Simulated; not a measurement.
# CuO: how settings move the results, part 3 of 4

This session on CuO sets out to relax the cell with several choices of functional.

DFT r2SCAN, scalar-relativistic, plane waves, PAW for the base; runs at other levels say so in their headings and inputs. The steps go on from the part before. Steps at another level of theory say so in their titles or inputs.

### Step 5. Relaxation, functional: PBE

File input.yaml:

```yaml
crystal:
  lattice:
    - [1.990968, -2.15355, 0.0]
    - [1.990968, 2.15355, 0.0]
    - [0.0, 0.0, 5.155928]
  atoms:
    - { symbol: Cu, position: [0.0, 0.5, 0.0], spin: 0.69 }
    - { symbol: Cu, position: [0.5, 0.0, 0.5], spin: 0.69 }
    - { symbol: O, position: [0.5, 0.5, 0.25], spin: 0.36 }
    - { symbol: O, position: [0.5, 0.5, 0.75], spin: 0.36 }
basis:
  ecutwfc: 420
kpoints:
  mp_grid: { grid: [14, 14, 8] }
hamiltonian:
  xc: pbe
scf:
  occupations: { method: gaussian, width: 0.1 }
output:
  forces: true
  stress: true
  eigenvalues: true
  populations: true
magnetization:
  spin_polarized: true
relax:
  adjacent_minimum: "off"
  f_tol: 0.01
  max_steps: 60
  cell: { stress_tol: 0.05 }
```

On the command line:

```bash
dft run input.yaml --threads 1 --pin off --max-ram 2560MiB --backend cpu --events-out ev --progress --plain --runs-dir out
```

Output:

```text
Warning: RAYON_NUM_THREADS=1 ignored (pool sized by the plan → 1); use --threads N
Engine: dft, x86_64-unknown-linux-gnu
Pseudopotentials: kind: paw
Pseudopotential: Cu, paw, valence charge 19, recommended cutoff 420 eV (normal), Cu.paw
Pseudopotential: O, paw, valence charge 6, recommended cutoff 420 eV (normal), O.paw
Functional definition: PBE
  parameter kappa = 0.804
  parameter beta = 0.06672455060314922
  exchange = pbe_x(kappa = kappa, mu = beta*pi^2/3)
  correlation = pbe_c(beta = beta)
Crystal: 4 atoms, lattice volume = 44.214 Å³
Basis set: ecut = 420 eV, 841 PW (Γ), exchange–correlation on 40×40×72 points (8 copies of the dense FFT grid, shifted against one another)
Bands: 32, of which v1, the nominal top of the filled ones, is band 25 counted from 1 (24 counted from 0)
Symmetry: 8 space group operations
Space group: Cccm (ITA 66), of the structure as read, at distance tolerance 3.5e-5 Å
Magnetic group: BNS 66.491 (UNI 589), of the structure as read, at distance tolerance 3.5e-5 Å
k-points: 285 of 1568
Non-local potential: Cu, projectors of the file, l = 0: 3, l = 1: 2, l = 2: 3, l = 3: 1
Non-local potential: O, projectors of the file, l = 0: 2, l = 1: 2, l = 2: 1
PAW form: soft (Blöchl's): semilocal exchange-correlation on the pseudo side does not see the compensation charge
PAW one-centre angular grid: Cu, 590 points (default); XC on 64 Gauss nodes
PAW one-centre angular grid: O, 110 points (default); XC on 64 Gauss nodes
Initial density: superposition of atomic densities (chi_scale 0.1, normalization cell, long waves kept (reshape's long-wave potential 0.00 eV rms))
Starting moments: Σ|m| = 2.1 μB on 4 of 4 sites
Initial wavefunctions: pseudopotential atomic-orbital guess
Functional: x = pbe(κ = 0.804, μ = 0.2195149727645171), c = pbe(β = 0.06672455060314922)
iter 1 solved again at ethr=5.87e-4 eV; its pass at ethr=3.10e-3 eV (dr2=2.93e-1 eV) is discarded
SCF iter   1: F=—  HF=-14382.081600 eV  |F-HF|=—  |Δ(HF+E_count)|=         —  Δρ=5.66e-2 (↑5.66e-2 ↓5.34e-2)  dr2=2.96e-1  dr2_m=9.60e-1  M=0.665 μB ∫|m|=0.756 μB  β_m=0.30  ethr=5.87e-4  ⟨swp⟩=1.0  Hψ=86625  notcnv=0
preconditioner: auto → Kerker (q_TF=auto, 2.785 Å⁻¹)  [metal: Δε(μ)=0.001 eV  Ē_g=13.077 eV  σ=0.100 eV  W_gap=0.01  n_scr=16 (ndim 8)  ℏωp=32.6 eV  f_vac=0.007  D(μ)=2.27/eV (n_scr^D=18)]
spin=Collinear: Kerker preconditioning applied to the charge; magnetization (m = ρ↑ − ρ↓) channel mixes plain (no charge-response kernel on spin).
SCF iter   2: F=—  HF=-14382.270034 eV  |F-HF|=—  |Δ(HF+E_count)|=   1.88e-1  Δρ=4.67e-2 (↑4.67e-2 ↓3.32e-2)  dr2=1.84e-1  dr2_m=4.97e-1  M=0.627 μB ∫|m|=0.711 μB  β_m=0.30  ethr=5.87e-4  ⟨swp⟩=2.5  Hψ=25505  notcnv=0
SCF iter   3: F=—  HF=-14382.396140 eV  |F-HF|=—  |Δ(HF+E_count)|=   1.26e-1  Δρ=3.59e-2 (↑3.59e-2 ↓2.49e-2)  dr2=1.12e-1  dr2_m=2.93e-1  M=0.570 μB ∫|m|=0.646 μB  β_m=0.30  ethr=3.68e-4  ⟨swp⟩=1.9  Hψ=24023  notcnv=0  defer=58
SCF iter   4: F=—  HF=-14382.524495 eV  |F-HF|=—  |Δ(HF+E_count)|=   1.28e-1  Δρ=2.35e-2 (↑2.35e-2 ↓1.74e-2)  dr2=2.80e-2  dr2_m=1.65e-1  M=0.531 μB ∫|m|=0.602 μB  β_m=0.30  ethr=2.25e-4  ⟨swp⟩=2.0  Hψ=28193  notcnv=0  defer=58
SCF iter   5: F=—  HF=-14382.530399 eV  |F-HF|=—  |Δ(HF+E_count)|=   5.90e-3  Δρ=1.79e-2 (↑1.79e-2 ↓1.53e-2)  dr2=5.47e-3  dr2_m=1.10e-1  M=0.481 μB ∫|m|=0.545 μB  β_m=0.30  ethr=5.60e-5  ⟨swp⟩=1.0  Hψ=17386  notcnv=0  defer=109
SCF iter   6: F=—  HF=-14382.539892 eV  |F-HF|=—  |Δ(HF+E_count)|=   9.49e-3  Δρ=1.51e-2 (↑1.25e-2 ↓1.51e-2)  dr2=2.67e-3  dr2_m=7.67e-2  M=0.435 μB ∫|m|=0.493 μB  β_m=0.30  ethr=1.09e-5  ⟨swp⟩=2.0  Hψ=27071  notcnv=0  defer=150
SCF iter   7: F=—  HF=-14382.545840 eV  |F-HF|=—  |Δ(HF+E_count)|=   5.95e-3  Δρ=1.24e-2 (↑1.01e-2 ↓1.24e-2)  dr2=2.16e-3  dr2_m=5.11e-2  M=0.401 μB ∫|m|=0.454 μB  β_m=0.30  ethr=5.35e-6  ⟨swp⟩=1.0  Hψ=22451  notcnv=0  defer=1127
SCF iter   8: F=—  HF=-14382.549360 eV  |F-HF|=—  |Δ(HF+E_count)|=   3.52e-3  Δρ=9.83e-3 (↑8.60e-3 ↓9.83e-3)  dr2=6.57e-4  dr2_m=3.43e-2  M=0.373 μB ∫|m|=0.421 μB  β_m=0.30  ethr=4.33e-6  ⟨swp⟩=1.0  Hψ=17109  notcnv=0  defer=1127
SCF iter   9: F=—  HF=-14382.552021 eV  |F-HF|=—  |Δ(HF+E_count)|=   2.66e-3  Δρ=8.20e-3 (↑7.18e-3 ↓8.20e-3)  dr2=5.55e-4  dr2_m=2.39e-2  M=0.348 μB ∫|m|=0.391 μB  β_m=0.30  ethr=1.31e-6  ⟨swp⟩=2.0  Hψ=24928  notcnv=0  defer=1127
Mixer restart at iter 9: flushing history
spin-set hold released at iteration 9 (site moments contracting): the magnetisation degrees of freedom join the quasi-Newton model from the next iteration; the mixer history was flushed
SCF iter  10: F=—  HF=-14382.553820 eV  |F-HF|=—  |Δ(HF+E_count)|=   1.80e-3  Δρ=6.78e-3 (↑6.13e-3 ↓6.78e-3)  dr2=2.45e-4  dr2_m=1.69e-2  M=0.326 μB ∫|m|=0.365 μB  β_m=0.42  ethr=1.11e-6  ⟨swp⟩=1.9  Hψ=21648  notcnv=0  defer=1127
SCF iter  11: F=—  HF=-14382.558324 eV  |F-HF|=—  |Δ(HF+E_count)|=   4.50e-3  Δρ=3.40e-3 (↑2.70e-3 ↓3.40e-3)  dr2=3.41e-4  dr2_m=3.72e-3  M=0.240 μB ∫|m|=0.263 μB  β_m=0.67  ethr=4.90e-7  ⟨swp⟩=2.0  Hψ=29187  notcnv=0  defer=1127
SCF iter  12: F=—  HF=-14382.560448 eV  |F-HF|=—  |Δ(HF+E_count)|=   2.12e-3  Δρ=1.85e-3 (↑1.85e-3 ↓8.27e-4)  dr2=1.16e-3  dr2_m=3.84e-4  M=0.156 μB ∫|m|=0.168 μB  β_m=0.67  ethr=4.90e-7  ⟨swp⟩=2.1  Hψ=31515  notcnv=0  defer=1127
SCF iter  13: F=—  HF=-14382.560633 eV  |F-HF|=—  |Δ(HF+E_count)|=   1.86e-4  Δρ=8.14e-4 (↑8.14e-4 ↓7.12e-4)  dr2=6.57e-6  dr2_m=2.35e-4  M=0.125 μB ∫|m|=0.134 μB  β_m=0.80  ethr=4.90e-7  ⟨swp⟩=2.0  Hψ=31413  notcnv=0  defer=1127
SCF iter  14: F=—  HF=-14382.561192 eV  |F-HF|=—  |Δ(HF+E_count)|=   5.58e-4  Δρ=2.61e-4 (↑2.11e-4 ↓2.61e-4)  dr2=4.91e-6  dr2_m=2.05e-5  M=0.035 μB ∫|m|=0.036 μB  β_m=0.92  ethr=1.31e-8  ⟨swp⟩=3.0  Hψ=39988  notcnv=0  defer=1127
SCF iter  15: F=—  HF=-14382.561216 eV  |F-HF|=—  |Δ(HF+E_count)|=   2.45e-5  Δρ=2.18e-4 (↑8.12e-5 ↓2.18e-4)  dr2=1.46e-5  dr2_m=4.41e-6  M=0.016 μB ∫|m|=0.017 μB  β_m=0.96  ethr=9.81e-9  ⟨swp⟩=2.0  Hψ=31636  notcnv=0  defer=1127
SCF iter  16: F=—  HF=-14382.561223 eV  |F-HF|=—  |Δ(HF+E_count)|=   6.68e-6  Δρ=5.56e-5 (↑5.56e-5 ↓3.31e-5)  dr2=1.25e-6  dr2_m=3.64e-7  M=0.004 μB ∫|m|=0.005 μB  β_m=0.84  ethr=9.81e-9  ⟨swp⟩=2.0  Hψ=31446  notcnv=0  defer=1127
SCF iter  17: F=—  HF=-14382.561224 eV  |F-HF|=—  |Δ(HF+E_count)|=   4.98e-7  Δρ=2.13e-5 (↑2.13e-5 ↓1.05e-5)  dr2=2.80e-7  dr2_m=2.53e-8  M=0.001 μB ∫|m|=0.001 μB  β_m=0.92  ethr=2.51e-9  ⟨swp⟩=2.0  Hψ=26452  notcnv=0  defer=1128
SCF iter  18: F=—  HF=-14382.561224 eV  |F-HF|=—  |Δ(HF+E_count)|=   1.06e-7  Δρ=9.47e-6 (↑6.02e-6 ↓9.47e-6)  dr2=7.94e-8  dr2_m=6.67e-9  M=-0.001 μB ∫|m|=0.001 μB  β_m=0.96  ethr=2.00e-10  ⟨swp⟩=6.7  Hψ=76020  notcnv=0
SCF iter  19: F=—  HF=-14382.561224 eV  |F-HF|=—  |Δ(HF+E_count)|=   1.52e-8  Δρ=3.99e-6 (↑3.99e-6 ↓2.65e-6)  dr2=3.60e-9  dr2_m=3.67e-9  M=-0.000 μB ∫|m|=0.000 μB  β_m=0.98  ethr=1.59e-10  ⟨swp⟩=3.0  Hψ=45750  notcnv=0
SCF iter  20: F=-14382.561224 eV  HF=-14382.561224 eV  |F-HF|=1.42e-10  |Δ(HF+E_count)|=   9.56e-9  Δρ=4.02e-7 (↑3.43e-7 ↓4.02e-7)  dr2=1.30e-10  dr2_m=3.05e-11  M=0.000 μB ∫|m|=0.000 μB  ethr=7.19e-12  ⟨swp⟩=3.1  Hψ=49555  notcnv=0
WARN: the starting moments were not kept: the SCF closed with an absolute magnetisation of 2.3e-5 μB, where they sum to 2.1 μB in size (4 sites). That is at most 0.1 of that sum. Measured as dr2_m measures the in/out step, that magnetisation stands 3.8e-10 eV from none, at or under the dr2_threshold of 1.0e-7 eV: it is no larger than a step whose dr2_m would equal this threshold. The system may hold no moment; this SCF shows only that its start led to no more than that. To try another start: raise the starting moments (crystal.atoms[].spin, magnetization.per_species, magnetization.initial_magnetization, or on a non-collinear deck that types none of these the spinor_matrix: blocks that start its atoms; where the total moment is fixed, keep their sum and leave initial_magnetization as it is; typed ones take the place of any that the run laid by itself, positive ones on a crystal's lanthanoids without a Hubbard term where scf.initial_density.shell_occupations: [] is typed) or, if the notice of its spin-set hold's release reads "site moments contracting" or "site moments show no strong build", lengthen the hold (scf.mixing.spin_hold: { on: { confirm: 4 } }). Each may lead to a state that holds a moment. A second SCF, from the converged charge density, with the starting moments and any scf.initial_density.shell_occupations laid on it anew, would have followed, and was not run: the deck does not ask for one (magnetization.retry_lost_moments is false, the default). To let it run, set magnetization.retry_lost_moments: true and run the deck again, where that key's refused combinations let it; where memory then withholds it, that run's warning says so.
SCF 1 converged in 20 iterations: F = -14382.561224 eV  dr2 = 1.30e-10
relax step   1: F+E_penalty+E_count = -14382.56122363 eV  Δ(F+E_penalty+E_count) = +0.000e0 eV  max|allowed force component| = 2.220e-16 eV/Å  Δτ_max = 0.0000 Å  P = +1.409 GPa  Ω = 44.214 Å³  (20 SCF iters, dr2 threshold 1.00e-7 eV, accepted)
[... from here on, the SCF cycles and remarks between the steps are left out ...]
relax step   2: F+E_penalty+E_count = -14382.56362230 eV  Δ(F+E_penalty+E_count) = -2.399e-3 eV  max|allowed force component| = 1.943e-16 eV/Å  Δτ_max = 0.0000 Å  P = +0.660 GPa  Ω = 44.483 Å³  energy of the carried Pulay correction = -1.067e-3 eV  (11 SCF iters, dr2 threshold 4.00e-7 eV, accepted)
relax step   3: F+E_penalty+E_count = -14382.56526598 eV  Δ(F+E_penalty+E_count) = -1.644e-3 eV  max|allowed force component| = 8.327e-17 eV/Å  Δτ_max = 0.0000 Å  P = -0.261 GPa  Ω = 44.812 Å³  energy of the carried Pulay correction = -2.372e-3 eV  (11 SCF iters, dr2 threshold 4.00e-7 eV, accepted)
relax step   4: F+E_penalty+E_count = -14382.56579586 eV  Δ(F+E_penalty+E_count) = -5.299e-4 eV  max|allowed force component| = 1.388e-16 eV/Å  Δτ_max = 0.0000 Å  P = +0.025 GPa  Ω = 44.725 Å³  energy of the carried Pulay correction = -2.029e-3 eV  (10 SCF iters, dr2 threshold 3.75e-7 eV, accepted)
relax step   5: F+E_penalty+E_count = -14382.56578023 eV  Δ(F+E_penalty+E_count) = +1.562e-5 eV  max|allowed force component| = 2.220e-16 eV/Å  Δτ_max = 0.0000 Å  P = -0.005 GPa  Ω = 44.729 Å³  energy of the carried Pulay correction = -2.048e-3 eV  (6 SCF iters, dr2 threshold 1.09e-8 eV, accepted)
relax step   6: F+E_penalty+E_count = -14382.56948001 eV  Δ(F+E_penalty+E_count) = -3.700e-3 eV  max|allowed force component| = 2.220e-16 eV/Å  Δτ_max = 0.0000 Å  P = +0.121 GPa  Ω = 44.729 Å³  stress off target by 3.75e-1 GPa  SCF on the basis re-selected at this cell (its energy is not comparable with the rows above)  (8 SCF iters)
relax step   7: F+E_penalty+E_count = -14382.56987642 eV  Δ(F+E_penalty+E_count) = -3.964e-4 eV  max|allowed force component| = 8.327e-17 eV/Å  Δτ_max = 0.0000 Å  P = +0.014 GPa  Ω = 44.780 Å³  energy of the carried Pulay correction = -1.992e-4 eV  (7 SCF iters, dr2 threshold 3.51e-7 eV, accepted)
relax step   8: F+E_penalty+E_count = -14382.56987709 eV  Δ(F+E_penalty+E_count) = -6.672e-7 eV  max|allowed force component| = 3.331e-16 eV/Å  Δτ_max = 0.0000 Å  P = -0.003 GPa  Ω = 44.787 Å³  energy of the carried Pulay correction = -2.262e-4 eV  (8 SCF iters, dr2 threshold 1.06e-8 eV, accepted)
relax step   9: F+E_penalty+E_count = -14382.57028632 eV  Δ(F+E_penalty+E_count) = -4.092e-4 eV  max|allowed force component| = 3.331e-16 eV/Å  Δτ_max = 0.0000 Å  P = +0.005 GPa  Ω = 44.787 Å³  stress off target by 7.81e-2 GPa  SCF on the basis re-selected at this cell (its energy is not comparable with the rows above)  (6 SCF iters)
relax step  10: F+E_penalty+E_count = -14382.57033482 eV  Δ(F+E_penalty+E_count) = -4.850e-5 eV  max|allowed force component| = 3.331e-16 eV/Å  Δτ_max = 0.0000 Å  P = +0.002 GPa  Ω = 44.790 Å³  energy of the carried Pulay correction = -9.580e-6 eV  (6 SCF iters, dr2 threshold 1.53e-8 eV, accepted)
relax step  11: F+E_penalty+E_count = -14382.57035773 eV  Δ(F+E_penalty+E_count) = -2.291e-5 eV  max|allowed force component| = 3.331e-16 eV/Å  Δτ_max = 0.0000 Å  P = +0.002 GPa  Ω = 44.790 Å³  stress off target by 2.54e-2 GPa  SCF on the basis re-selected at this cell (its energy is not comparable with the rows above)  (6 SCF iters)
basis re-selected at this cell: Δ(F+E_penalty+E_count) = -2.291e-5 eV, ΔP = +0.001 GPa vs the last step (what re-selecting the basis moved, of the pressure what is left beyond the Pulay correction that the steps carried, after the strain that the cell walked since its last selection, with what the two solves' SCF thresholds leave and, on support functions, any second-order correction that the steps lacked; it is no measure of the basis error at this ecutwfc). This SCF's stress stands 2.54e-2 GPa from its target on what of the cell is left free (relax.cell.stress_tol is 5.00e-2 GPa) and its largest allowed force component is 3.33e-16 eV/Å (relax.f_tol is 1.00e-2 eV/Å): within both
SCF converged after 6 iterations
Magnetization: -0.0000 μB (25.0000 up, 25.0000 down)
Absolute magnetization: 0.0000 μB (∫|ρ↑−ρ↓|, with the PAW one-centre terms)
Spin contamination: 0.0000 ħ² per cell (⟨S²⟩ above its minimum at these occupations)
Per-site moments (μB) at R_I (Å): [(-2.5719807656174926e-6, 0.8075114020031724), (-2.571980765242412e-6, 0.8075114020031726), (-1.3949383976567862e-6, 0.8075114020031726), (-1.3949383977312703e-6, 0.8075114020031724)]
Free energy (F): -14382.570358 eV
Harris-Foulkes:  -14382.570358 eV  (|F-HF|=1.82e-12)
Internal energy: -14382.557422 eV  (E = F + TS)
E sigma→0 (E₀):  -14382.563890 eV
Entropy (-TS):   -0.012936 eV (-3.234 meV/atom)
Fermi energy:    10.698583 eV
--- Per-component energies (eV) ---
  E_band       = -934.347415
  E_kinetic    = 941.021414
  E_local      = -10195.861195  (includes V_loc(G=0)·N_el)
  E_nonlocal   = 876.018687
  E_hartree    = 4412.941999
  E_xc         = -323.248428
  E_vxc        = -414.859315  (∫ρ·V_xc dr)
  E_paw        = -3637.432278  (= ΣΔE_a)
  E_vpaw       = -966.556648  (= ΣTr[D̂ρ^β])
  E_aug_tail   = 0.005529  (compensation charges beyond the density's cutoff)
  E_ewald      = -6456.003149
  E_smearing   = -0.012936  (= −TS)
  E_closure    = 0.000000  (closes the sum)
  Σ components = -14382.570358   (vs F -14382.570358, Δ=0.00e0)
--- Forces (eV/Å), atoms counted from 1 ---
  atom   1  Cu    -0.00000000     0.00000000     0.00000000
  atom   2  Cu     0.00000000    -0.00000000     0.00000000
  atom   3  O      0.00000000     0.00000000     0.00000000
  atom   4  O     -0.00000000    -0.00000000    -0.00000000
  max |Σ_I F_I| component: 1.26e-29 eV/Å
--- Stress (GPa, compression-positive) ---
        0.025361      -0.000000       0.000000
       -0.000000      -0.018411      -0.000000
        0.000000      -0.000000       0.000372
  P = ⅓ Tr σ = 0.0024 GPa (0.024 kbar)
--- Band table (eV; the first three rows and the last of 570) ---
  k-point 0 ↑: bands = ["-102.0051", "-102.0048", "-59.4993", "-59.4993", "-59.4653", "-59.4599", "-59.1619", "-59.1619", "-9.0810", "-7.7775", "2.6275", "5.2868", "5.2924", "6.9952", "7.2253", "7.2258", "7.4447", "7.7393", "8.2331", "8.3222", "8.3245", "8.3409", "8.4313", "8.8004", "11.3511", "11.3576", "12.0365", "16.7189", "17.8998", "23.7931", "25.0146", "25.0177"]
[... 3 lines left out ...]
--- Relaxed structure (8 steps of the walk, 8 accepted, 3 SCFs on fresh bases) ---
  F+E_penalty+E_count = -14382.57035773 eV   max|allowed force component| = 3.331e-16 eV/Å   (the final SCF, on the basis selected at the relaxed cell)
  cell:  # Å, volume = 44.7897 Å³
    - [2.0821926367474184, -2.087904914807784, 3.75135556506829e-18]
    - [2.0821926367474184, 2.087904914807784, -3.751355565068307e-18]
    - [-2.1903990344604852e-32, -8.981318843719191e-18, 5.151299314969072]
  atoms:
    - { symbol: Cu, position: [-2.7755575615628914e-17, 0.5, -4.81482486096809e-35] }
    - { symbol: Cu, position: [0.5, -2.6680177164767702e-17, 0.5] }
    - { symbol: O, position: [0.49999999999999994, 0.49999999999999994, 0.25] }
    - { symbol: O, position: [0.49999999999999994, 0.49999999999999994, 0.7500000000000001] }
--- Löwdin populations: 4 sites ---
  site symbol       q [e]    m [muB]
     0     Cu     18.0142    -0.0000
     1     Cu     18.0142    -0.0000
     2      O      6.8759    -0.0000
     3      O      6.8759    -0.0000
  spilling = 0.004396 (of n_electrons = 50.000000)
```

It took 4.2 min on 1 thread of Intel Xeon 6975P-C (Granite Rapids), shared host; peak memory 0.81 GiB.

Step by step:

| step | energy from step 1 (eV/cell) | largest force component (eV/Å) | pressure (GPa) | volume (Å³) |
| --- | --- | --- | --- | --- |
| 1 | 0.0000 | 0.0000 | 1.41 | 44.21 |
| 2 | -0.0024 | 0.0000 | 0.66 | 44.48 |
| 3 | -0.0040 | 0.0000 | -0.26 | 44.81 |
| 4 | -0.0046 | 0.0000 | 0.03 | 44.73 |
| 5 | -0.0046 | 0.0000 | -0.01 | 44.73 |
| 6 | -0.0083 | 0.0000 | 0.12 | 44.73 |
| 7 | -0.0087 | 0.0000 | 0.01 | 44.78 |
| 8 | -0.0087 | 0.0000 | 0.00 | 44.79 |
| 9 | -0.0091 | 0.0000 | 0.00 | 44.79 |
| 10 | -0.0091 | 0.0000 | 0.00 | 44.79 |
| 11 | -0.0091 | 0.0000 | 0.00 | 44.79 |

Step 1 is the start. Steps 6, 9, 11 each repeat the geometry before them on a plane-wave basis chosen anew, so the energy can jump there without any move.

Lengths and angles in the start's conventional setting:

|  | before | after | change |
| --- | --- | --- | --- |
| a (Å) | 3.982 | 4.164 | +4.6 % |
| b (Å) | 4.307 | 4.176 | -3.0 % |
| c (Å) | 5.156 | 5.151 | -0.1 % |
| volume (Å³/atom) | 11.05 | 11.20 | +1.3 % |
| shortest distance (Å) | 1.952 | 1.958 | +0.3 % |
| space group (0.01 Å) | Cccm | Cccm | same |

Forces and stress were held to the start's 8 operations: a distortion of lower symmetry was not tested.

Read-out: -3595.6410 eV/atom at zero smearing, volume 11.20 Å³/atom and no gap on the mesh. The log warns that the starting moments were lost.

(Continued in part 4 of 4.)
